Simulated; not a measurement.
## LaMgO3 under changes of volume

One of the cells (12.287 Å³/atom); the others are scaled copies at fixed shape and fractional positions:

```
La Mg O
1.0
     3.94579    0.00000    0.00000
     0.00000    3.94579    0.00000
     0.00000    0.00000    3.94579
La Mg O
1 1 3
Cartesian
  0.0000 0.0000 0.0000
  1.9729 1.9729 1.9729
  0.0000 1.9729 1.9729
  1.9729 0.0000 1.9729
  1.9729 1.9729 0.0000
```

The cell comes from a database or a generator and needn't be the stable form of this composition.

- Program: an electronic-structure code
- Functional: PBEsol
- Potentials or basis: built-in PAW
- Cutoff: 420 eV (not typed: the program's choice for these potentials)
- k mesh: 7 × 7 × 7
- Occupations: fermi-dirac, width 0.05 eV
- Spin: no spin polarisation

```csv
volume (Å³/atom),energy over the lowest point (meV/atom),pressure (GPa)
11.549,1.93,2.9
11.795,0.00,-0.3
12.041,2.88,-3.2
12.287,?,?
12.532,20.78,-8.2
12.778,35.04,-10.3
13.024,52.26,-12.1
```

Task: What does the run at 12.287 Å³/atom give?

Result: Energy over the lowest point 9.94 meV/atom; pressure -5.8 GPa.

Worked out: A Birch-Murnaghan fit of order 3 (a polynomial in V^(-2/3)) to the other rows has its minimum at 11.77 Å³/atom with B0 = V·E''(V) = 150 GPa and B' = 4.6. It gives 9.96 meV/atom at 12.287 Å³/atom, against the run's 9.94, and -dE/dV = -5.9 GPa, against -5.8.

Energies are extrapolated to zero smearing.

Caveats: an odd number of electrons without spin polarisation forces a metal; a magnetic or distorted state may lie lower; the PAW data sets come from PBE, with cores solved anew for the run's functional, which leaves a small shift of forces and pressure.

Timing: 7 timed runs behind this (PBEsol single point; inputs of 5 atoms) needed 1.4 to 2 s of wall time each (median 1.5 s), on one thread of Intel Xeon at 2.3 GHz. Launch command: `dft run input.yaml --threads 1 --pin off --max-ram 3584MiB --backend cpu --events-out ev --progress --plain --runs-dir out`. The hosts were shared, so the times are rough. The program was a development build.
